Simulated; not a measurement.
**Zn: a two-dimensional strain map**

Aim: for Zn, map the energy over biaxial and axial strain.

Method: DFT PBE, scalar-relativistic, plane waves, PAW.

## 1. The structure to begin with

The structure is hexagonal, space group P6_3/mmc (No. 194). The conventional cell has a = 2.665 Å, b = 2.665 Å, c = 4.947 Å, α = 90.00°, β = 90.00°, γ = 120.00°. Zn (site symmetry -6m2) has 12 Zn at 2.66 to 2.91 Å in its first shell of neighbours.

As a file:

```cif
data_structure
_symmetry_space_group_name_H-M 'P6_3/mmc'
_symmetry_Int_Tables_number 194
_cell_length_a 2.6648
_cell_length_b 2.6648
_cell_length_c 4.9467
_cell_angle_alpha 90.000
_cell_angle_beta 90.000
_cell_angle_gamma 120.000
_cell_volume 30.42
loop_
_atom_site_label
_atom_site_type_symbol
_atom_site_symmetry_multiplicity
_atom_site_Wyckoff_symbol
_atom_site_fract_x
_atom_site_fract_y
_atom_site_fract_z
_atom_site_occupancy
Zn1 Zn 2 c 0.33333 0.66667 0.25000 1
```

No relaxation comes first: the listed cell is the starting point.

## 2. Zero of energy

Reference values: F = -6638.0619 eV; pressure -0.36 GPa; largest force 0.000 eV/Å; gap on the mesh none (metal). It was computed beforehand with the settings of the runs below.

## 3. Next: a two-dimensional strain map

The cell is strained by p along both x and y and by q along z, with fractional coordinates fixed.

## 4. At p = -0.080, q = -0.080

Contents of input.yaml:

```yaml
crystal:
  lattice:
    - [2.4516142089, 0.0, 0.0]
    - [-1.2258071045, 2.1231601852, 0.0]
    - [0.0, 0.0, 4.550964]
  atoms:
    - { symbol: Zn, position: [0.3333333333, 0.6666666667, 0.25] }
    - { symbol: Zn, position: [0.6666666667, 0.3333333333, 0.75] }
basis:
  ecutwfc: 420
kpoints:
  mp_grid: { grid: [24, 24, 10] }
hamiltonian:
  xc: pbe
scf:
  occupations: { method: gaussian, width: 0.15 }
output:
  forces: true
  stress: true
  eigenvalues: true
```

Run with:

```bash
> dft run input.yaml --threads 1 --pin off --max-ram 2560MiB --backend cpu --events-out ev --progress --plain --runs-dir out
```

Standard output (excerpt; [...] marks lines left out):

```text
Warning: RAYON_NUM_THREADS=1 ignored (pool sized by the plan → 1); use --threads N
[...]
Pseudopotentials: kind: paw
Pseudopotential: Zn, paw, valence charge 12, recommended cutoff 420 eV (normal), Zn.paw
Functional definition: PBE
[...]
Crystal: 2 atoms, lattice volume = 23.689 Å³
Basis set: ecut = 420 eV, 465 PW (Γ), exchange–correlation on 36×36×64 points (8 copies of the dense FFT grid, shifted against one another)
Bands: 16, of which v1, the nominal top of the filled ones, is band 12 counted from 1 (11 counted from 0)
Symmetry: 24 space group operations
Space group: P63/mmc (ITA 194), of the structure as read, at distance tolerance 2.9e-5 Å
k-points: 366 of 5760
[...]
SCF converged after 6 iterations
Free energy (F): -6637.507718 eV
[...]
E sigma→0 (E₀):  -6637.506017 eV
Entropy (-TS):   -0.003401 eV (-1.700 meV/atom)
Fermi energy:    15.353635 eV
[...]
--- Forces (eV/Å), atoms counted from 1 ---
  atom   1  Zn    -0.00000000     0.00000000    -0.00000000
  atom   2  Zn     0.00000000    -0.00000000     0.00000000
[...]
--- Stress (GPa, compression-positive) ---
       38.291067      -0.000000      -0.000000
       -0.000000      38.291067      -0.000000
       -0.000000      -0.000000      27.023440
  P = ⅓ Tr σ = 34.5352 GPa (345.352 kbar)
--- Band table (eV; the first three rows and the last of 366) ---
  k-point 0: bands = ["2.7153", "5.3573", "6.5145", "6.8769", "6.8769", "6.9599", "6.9599", "7.4804", "7.4804", "7.8091", "7.8091", "10.2821", "12.5747", "31.1255", "35.0666", "36.1573"]
[...]
```

It took 3.2 s on 1 thread of Oxide Virtual Turin-like (Zen 5), shared host; peak memory 0.44 GiB.

## 5. Point p = -0.080, q = 0.000

input.yaml: that of step 4 with these lines changed.

```diff
@@ -4,3 +4,3 @@
     - [-1.2258071045, 2.1231601852, 0.0]
-    - [0.0, 0.0, 4.550964]
+    - [0.0, 0.0, 4.9467]
   atoms:
```

Run with:

```bash
> dft run input.yaml --threads 1 --pin off --max-ram 2560MiB --backend cpu --events-out ev --progress --plain --runs-dir out
```

Standard output (excerpt; [...] marks lines left out):

```text
[...]
SCF converged after 6 iterations
Free energy (F): -6637.736566 eV
[...]
E sigma→0 (E₀):  -6637.734242 eV
Entropy (-TS):   -0.004649 eV (-2.324 meV/atom)
Fermi energy:    13.595583 eV
[...]
--- Forces (eV/Å), atoms counted from 1 ---
  atom   1  Zn     0.00000000     0.00000000     0.00000000
  atom   2  Zn    -0.00000000    -0.00000000     0.00000000
[...]
--- Stress (GPa, compression-positive) ---
       28.934213      -0.000000       0.000000
       -0.000000      28.934213       0.000000
        0.000000       0.000000      10.430082
  P = ⅓ Tr σ = 22.7662 GPa (227.662 kbar)
--- Band table (eV; the first three rows and the last of 366) ---
  k-point 0: bands = ["1.9181", "4.0431", "5.1130", "5.5529", "5.5529", "5.5986", "5.5986", "6.2183", "6.2183", "6.4020", "6.4020", "8.8387", "9.9211", "25.8586", "30.2188", "35.0268"]
[...]
```

Run time: 3.5 s. Hardware: 1 thread of Oxide Virtual Turin-like (Zen 5), shared host; peak memory 0.44 GiB.

## 6. At p = -0.080, q = 0.080

input.yaml: that of step 5 with these lines changed.

```diff
@@ -4,3 +4,3 @@
     - [-1.2258071045, 2.1231601852, 0.0]
-    - [0.0, 0.0, 4.9467]
+    - [0.0, 0.0, 5.342436]
   atoms:
```

Run with:

```bash
> dft run input.yaml --threads 1 --pin off --max-ram 2560MiB --backend cpu --events-out ev --progress --plain --runs-dir out
```

Standard output (excerpt; [...] marks lines left out):

```text
[...]
SCF converged after 7 iterations
Free energy (F): -6637.826026 eV
[...]
E sigma→0 (E₀):  -6637.823810 eV
Entropy (-TS):   -0.004431 eV (-2.216 meV/atom)
Fermi energy:    12.248368 eV
[...]
--- Forces (eV/Å), atoms counted from 1 ---
  atom   1  Zn    -0.00000000     0.00000000     0.00000000
  atom   2  Zn    -0.00000000    -0.00000000     0.00000000
[...]
--- Stress (GPa, compression-positive) ---
       22.027411      -0.000000       0.000000
        0.000000      22.027411       0.000000
        0.000000       0.000000       3.588184
  P = ⅓ Tr σ = 15.8810 GPa (158.810 kbar)
--- Band table (eV; the first three rows and the last of 366) ---
  k-point 0: bands = ["1.1980", "2.8458", "3.9455", "4.3767", "4.3767", "4.4016", "4.4016", "5.0813", "5.0813", "5.1822", "5.1822", "7.7307", "7.7736", "21.6619", "26.1207", "34.1567"]
[...]
```

Wall time 5.1 s (1 thread of Oxide Virtual Turin-like (Zen 5), shared host); peak memory 0.45 GiB.

## 7. Point p = 0.000, q = -0.080

input.yaml: that of step 6 with these lines changed.

```diff
@@ -2,5 +2,5 @@
   lattice:
-    - [2.4516142089, 0.0, 0.0]
-    - [-1.2258071045, 2.1231601852, 0.0]
-    - [0.0, 0.0, 5.342436]
+    - [2.6647980532, 0.0, 0.0]
+    - [-1.3323990266, 2.30778281, 0.0]
+    - [0.0, 0.0, 4.550964]
   atoms:
```

Run with:

```bash
> dft run input.yaml --threads 1 --pin off --max-ram 2560MiB --backend cpu --events-out ev --progress --plain --runs-dir out
```

Standard output (excerpt; [...] marks lines left out):

```text
[...]
SCF converged after 6 iterations
Free energy (F): -6638.014684 eV
[...]
E sigma→0 (E₀):  -6638.012463 eV
Entropy (-TS):   -0.004443 eV (-2.221 meV/atom)
Fermi energy:    12.488712 eV
[...]
--- Forces (eV/Å), atoms counted from 1 ---
  atom   1  Zn     0.00000000     0.00000000     0.00000000
  atom   2  Zn     0.00000000    -0.00000000     0.00000000
[...]
--- Stress (GPa, compression-positive) ---
        5.365134       0.000000       0.000000
       -0.000000       5.365134       0.000000
        0.000000       0.000000       6.209351
  P = ⅓ Tr σ = 5.6465 GPa (56.465 kbar)
--- Band table (eV; the first three rows and the last of 366) ---
  k-point 0: bands = ["1.2790", "3.5324", "4.3765", "4.5090", "4.5090", "4.5952", "4.5952", "4.8251", "4.8251", "5.1795", "5.1795", "8.7473", "10.4536", "29.0419", "29.0419", "29.7419"]
[...]
```

Run time: 5.1 s. Hardware: 1 thread of Oxide Virtual Turin-like (Zen 5), shared host; peak memory 0.46 GiB.

## 8. At p = 0.000, q = 0.080

input.yaml: that of step 7 with these lines changed.

```diff
@@ -4,3 +4,3 @@
     - [-1.3323990266, 2.30778281, 0.0]
-    - [0.0, 0.0, 4.550964]
+    - [0.0, 0.0, 5.342436]
   atoms:
```

Run with:

```bash
> dft run input.yaml --threads 1 --pin off --max-ram 2560MiB --backend cpu --events-out ev --progress --plain --runs-dir out
```

Standard output (excerpt; [...] marks lines left out):

```text
[...]
SCF converged after 6 iterations
Free energy (F): -6638.038530 eV
[...]
E sigma→0 (E₀):  -6638.036219 eV
Entropy (-TS):   -0.004621 eV (-2.311 meV/atom)
Fermi energy:    9.842965 eV
[...]
--- Forces (eV/Å), atoms counted from 1 ---
  atom   1  Zn    -0.00000000     0.00000000     0.00000000
  atom   2  Zn     0.00000000    -0.00000000     0.00000000
[...]
--- Stress (GPa, compression-positive) ---
       -3.402620       0.000000       0.000000
        0.000000      -3.402620       0.000000
        0.000000       0.000000      -3.530284
  P = ⅓ Tr σ = -3.4452 GPa (-34.452 kbar)
--- Band table (eV; the first three rows and the last of 366) ---
  k-point 0: bands = ["0.0781", "1.4807", "2.1377", "2.4032", "2.4032", "2.4319", "2.4319", "2.8142", "2.8142", "2.9346", "2.9346", "6.0431", "6.3873", "20.5001", "24.2878", "27.8271"]
[...]
```

It took 4.4 s on 1 thread of Oxide Virtual Turin-like (Zen 5), shared host; peak memory 0.48 GiB.

## 9. p = 0.080, q = -0.080

input.yaml: that of step 8 with these lines changed.

```diff
@@ -2,5 +2,5 @@
   lattice:
-    - [2.6647980532, 0.0, 0.0]
-    - [-1.3323990266, 2.30778281, 0.0]
-    - [0.0, 0.0, 5.342436]
+    - [2.8779818974, 0.0, 0.0]
+    - [-1.4389909487, 2.4924054348, 0.0]
+    - [0.0, 0.0, 4.550964]
   atoms:
```

Run with:

```bash
> dft run input.yaml --threads 1 --pin off --max-ram 2560MiB --backend cpu --events-out ev --progress --plain --runs-dir out
```

Standard output (excerpt; [...] marks lines left out):

```text
[...]
SCF converged after 6 iterations
Free energy (F): -6637.982543 eV
[...]
E sigma→0 (E₀):  -6637.978796 eV
Entropy (-TS):   -0.007495 eV (-3.748 meV/atom)
Fermi energy:    10.117263 eV
[...]
--- Forces (eV/Å), atoms counted from 1 ---
  atom   1  Zn    -0.00000000     0.00000000     0.00000000
  atom   2  Zn     0.00000000    -0.00000000    -0.00000000
[...]
--- Stress (GPa, compression-positive) ---
       -5.038440      -0.000000       0.000000
       -0.000000      -5.038440       0.000000
        0.000000       0.000000      -4.565941
  P = ⅓ Tr σ = -4.8809 GPa (-48.809 kbar)
--- Band table (eV; the first three rows and the last of 366) ---
  k-point 0: bands = ["0.1850", "1.9454", "2.5813", "2.5813", "2.5909", "2.6648", "2.6648", "2.7286", "2.7286", "3.0906", "3.0906", "7.5772", "8.9076", "23.5249", "23.5249", "25.5242"]
[...]
```

Run time: 4.2 s. Hardware: 1 thread of Oxide Virtual Turin-like (Zen 5), shared host; peak memory 0.47 GiB.

## 10. Point p = 0.080, q = 0.000

input.yaml: that of step 9 with these lines changed.

```diff
@@ -4,3 +4,3 @@
     - [-1.4389909487, 2.4924054348, 0.0]
-    - [0.0, 0.0, 4.550964]
+    - [0.0, 0.0, 4.9467]
   atoms:
```

Run with:

```bash
> dft run input.yaml --threads 1 --pin off --max-ram 2560MiB --backend cpu --events-out ev --progress --plain --runs-dir out
```

Standard output (excerpt; [...] marks lines left out):

```text
Warning: RAYON_NUM_THREADS=1 ignored (pool sized by the plan → 1); use --threads N
[...]
Pseudopotentials: kind: paw
Pseudopotential: Zn, paw, valence charge 12, recommended cutoff 420 eV (normal), Zn.paw
Functional definition: PBE
[...]
Crystal: 2 atoms, lattice volume = 35.483 Å³
Basis set: ecut = 420 eV, 713 PW (Γ), exchange–correlation on 40×40×72 points (8 copies of the dense FFT grid, shifted against one another)
[...]
  atom   2  Zn     0.00000000     0.00000000     0.00000000
[...]
--- Stress (GPa, compression-positive) ---
       -8.270535      -0.000000       0.000000
       -0.000000      -8.270535       0.000000
        0.000000       0.000000      -6.362805
  P = ⅓ Tr σ = -7.6346 GPa (-76.346 kbar)
--- Band table (eV; the first three rows and the last of 366) ---
  k-point 0: bands = ["-0.3276", "1.0509", "1.5304", "1.6260", "1.6260", "1.6771", "1.6771", "1.8301", "1.8301", "2.0529", "2.0529", "6.3214", "6.6405", "22.9857", "22.9857", "23.4963"]
[...]
```

It took 4.8 s on 1 thread of Oxide Virtual Turin-like (Zen 5), shared host; peak memory 0.48 GiB.

## 11. At p = 0.080, q = 0.080

input.yaml: that of step 10 with these lines changed.

```diff
@@ -4,3 +4,3 @@
     - [-1.4389909487, 2.4924054348, 0.0]
-    - [0.0, 0.0, 4.9467]
+    - [0.0, 0.0, 5.342436]
   atoms:
```

Run with:

```bash
> dft run input.yaml --threads 1 --pin off --max-ram 2560MiB --backend cpu --events-out ev --progress --plain --runs-dir out
```

Standard output (excerpt; [...] marks lines left out):

```text
Warning: RAYON_NUM_THREADS=1 ignored (pool sized by the plan → 1); use --threads N
[...]
Pseudopotentials: kind: paw
Pseudopotential: Zn, paw, valence charge 12, recommended cutoff 420 eV (normal), Zn.paw
Functional definition: PBE
[...]
Crystal: 2 atoms, lattice volume = 38.322 Å³
Basis set: ecut = 420 eV, 737 PW (Γ), exchange–correlation on 40×40×72 points (8 copies of the dense FFT grid, shifted against one another)
[...]
  atom   2  Zn    -0.00000000    -0.00000000    -0.00000000
[...]
--- Stress (GPa, compression-positive) ---
      -10.047428      -0.000000       0.000000
       -0.000000     -10.047428       0.000000
        0.000000       0.000000      -6.529971
  P = ⅓ Tr σ = -8.8749 GPa (-88.749 kbar)
--- Band table (eV; the first three rows and the last of 366) ---
  k-point 0: bands = ["-0.7789", "0.2337", "0.6302", "0.7774", "0.7774", "0.8079", "0.8079", "1.0151", "1.0151", "1.1495", "1.1495", "4.8090", "5.3673", "19.5451", "22.5113", "22.5113"]
[...]
```

Wall time 5.7 s (1 thread of Oxide Virtual Turin-like (Zen 5), shared host); peak memory 0.49 GiB.

## 12. Point p = -0.080, q = -0.040

input.yaml: that of step 11 with these lines changed.

```diff
@@ -2,5 +2,5 @@
   lattice:
-    - [2.8779818974, 0.0, 0.0]
-    - [-1.4389909487, 2.4924054348, 0.0]
-    - [0.0, 0.0, 5.342436]
+    - [2.4516142089, 0.0, 0.0]
+    - [-1.2258071045, 2.1231601852, 0.0]
+    - [0.0, 0.0, 4.748832]
   atoms:
```

Run with:

```bash
> dft run input.yaml --threads 1 --pin off --max-ram 2560MiB --backend cpu --events-out ev --progress --plain --runs-dir out
```

Standard output (excerpt; [...] marks lines left out):

```text
[...]
SCF converged after 6 iterations
Free energy (F): -6637.648268 eV
[...]
E sigma→0 (E₀):  -6637.646574 eV
Entropy (-TS):   -0.003388 eV (-1.694 meV/atom)
Fermi energy:    14.342271 eV
[...]
--- Forces (eV/Å), atoms counted from 1 ---
  atom   1  Zn     0.00000000     0.00000000     0.00000000
  atom   2  Zn    -0.00000000    -0.00000000     0.00000000
[...]
--- Stress (GPa, compression-positive) ---
       33.103952      -0.000000       0.000000
        0.000000      33.103952       0.000000
        0.000000       0.000000      17.460265
  P = ⅓ Tr σ = 27.8894 GPa (278.894 kbar)
--- Band table (eV; the first three rows and the last of 366) ---
  k-point 0: bands = ["2.3044", "4.6864", "5.7821", "6.1956", "6.1956", "6.2574", "6.2574", "6.8337", "6.8337", "7.0800", "7.0800", "9.5104", "11.1767", "28.3424", "32.5772", "35.5170"]
[...]
```

It took 3.5 s on 1 thread of Oxide Virtual Turin-like (Zen 5), shared host; peak memory 0.44 GiB.

## 13. At p = -0.080, q = 0.040

input.yaml: that of step 12 with these lines changed.

```diff
@@ -4,3 +4,3 @@
     - [-1.2258071045, 2.1231601852, 0.0]
-    - [0.0, 0.0, 4.748832]
+    - [0.0, 0.0, 5.144568]
   atoms:
```

Run with:

```bash
> dft run input.yaml --threads 1 --pin off --max-ram 2560MiB --backend cpu --events-out ev --progress --plain --runs-dir out
```

Standard output (excerpt; [...] marks lines left out):

```text
Warning: RAYON_NUM_THREADS=1 ignored (pool sized by the plan → 1); use --threads N
[...]
Pseudopotentials: kind: paw
Pseudopotential: Zn, paw, valence charge 12, recommended cutoff 420 eV (normal), Zn.paw
Functional definition: PBE
[...]
Crystal: 2 atoms, lattice volume = 26.778 Å³
Basis set: ecut = 420 eV, 503 PW (Γ), exchange–correlation on 36×36×72 points (8 copies of the dense FFT grid, shifted against one another)
[...]
  atom   2  Zn     0.00000000    -0.00000000     0.00000000
[...]
--- Stress (GPa, compression-positive) ---
       24.799115       0.000000       0.000000
        0.000000      24.799115       0.000000
        0.000000       0.000000       7.109278
  P = ⅓ Tr σ = 18.9025 GPa (189.025 kbar)
--- Band table (eV; the first three rows and the last of 366) ---
  k-point 0: bands = ["1.5509", "3.4298", "4.5032", "4.9471", "4.9471", "4.9808", "4.9808", "5.6349", "5.6349", "5.7713", "5.7713", "8.2504", "8.7918", "23.6420", "28.0674", "34.5779"]
[...]
```

Run time: 3.6 s. Hardware: 1 thread of Oxide Virtual Turin-like (Zen 5), shared host; peak memory 0.44 GiB.

## 14. p = -0.040, q = -0.080

input.yaml: that of step 13 with these lines changed.

```diff
@@ -2,5 +2,5 @@
   lattice:
-    - [2.4516142089, 0.0, 0.0]
-    - [-1.2258071045, 2.1231601852, 0.0]
-    - [0.0, 0.0, 5.144568]
+    - [2.5582061311, 0.0, 0.0]
+    - [-1.2791030655, 2.2154714976, 0.0]
+    - [0.0, 0.0, 4.550964]
   atoms:
```

Run with:

```bash
> dft run input.yaml --threads 1 --pin off --max-ram 2560MiB --backend cpu --events-out ev --progress --plain --runs-dir out
```

Standard output (excerpt; [...] marks lines left out):

```text
[...]
SCF converged after 6 iterations
Free energy (F): -6637.863663 eV
[...]
E sigma→0 (E₀):  -6637.861161 eV
Entropy (-TS):   -0.005004 eV (-2.502 meV/atom)
Fermi energy:    13.849783 eV
[...]
--- Forces (eV/Å), atoms counted from 1 ---
  atom   1  Zn     0.00000000     0.00000000     0.00000000
  atom   2  Zn    -0.00000000    -0.00000000    -0.00000000
[...]
--- Stress (GPa, compression-positive) ---
       17.904155       0.000000       0.000000
       -0.000000      17.904155       0.000000
        0.000000       0.000000      14.594518
  P = ⅓ Tr σ = 16.8009 GPa (168.009 kbar)
--- Band table (eV; the first three rows and the last of 366) ---
  k-point 0: bands = ["1.9463", "4.4130", "5.3971", "5.6324", "5.6324", "5.7176", "5.7176", "6.0724", "6.0724", "6.4163", "6.4163", "9.4606", "11.4286", "30.3919", "32.3710", "32.3710"]
[...]
```

It took 3.4 s on 1 thread of Oxide Virtual Turin-like (Zen 5), shared host; peak memory 0.45 GiB.

(Continued in part 2 of 3.)
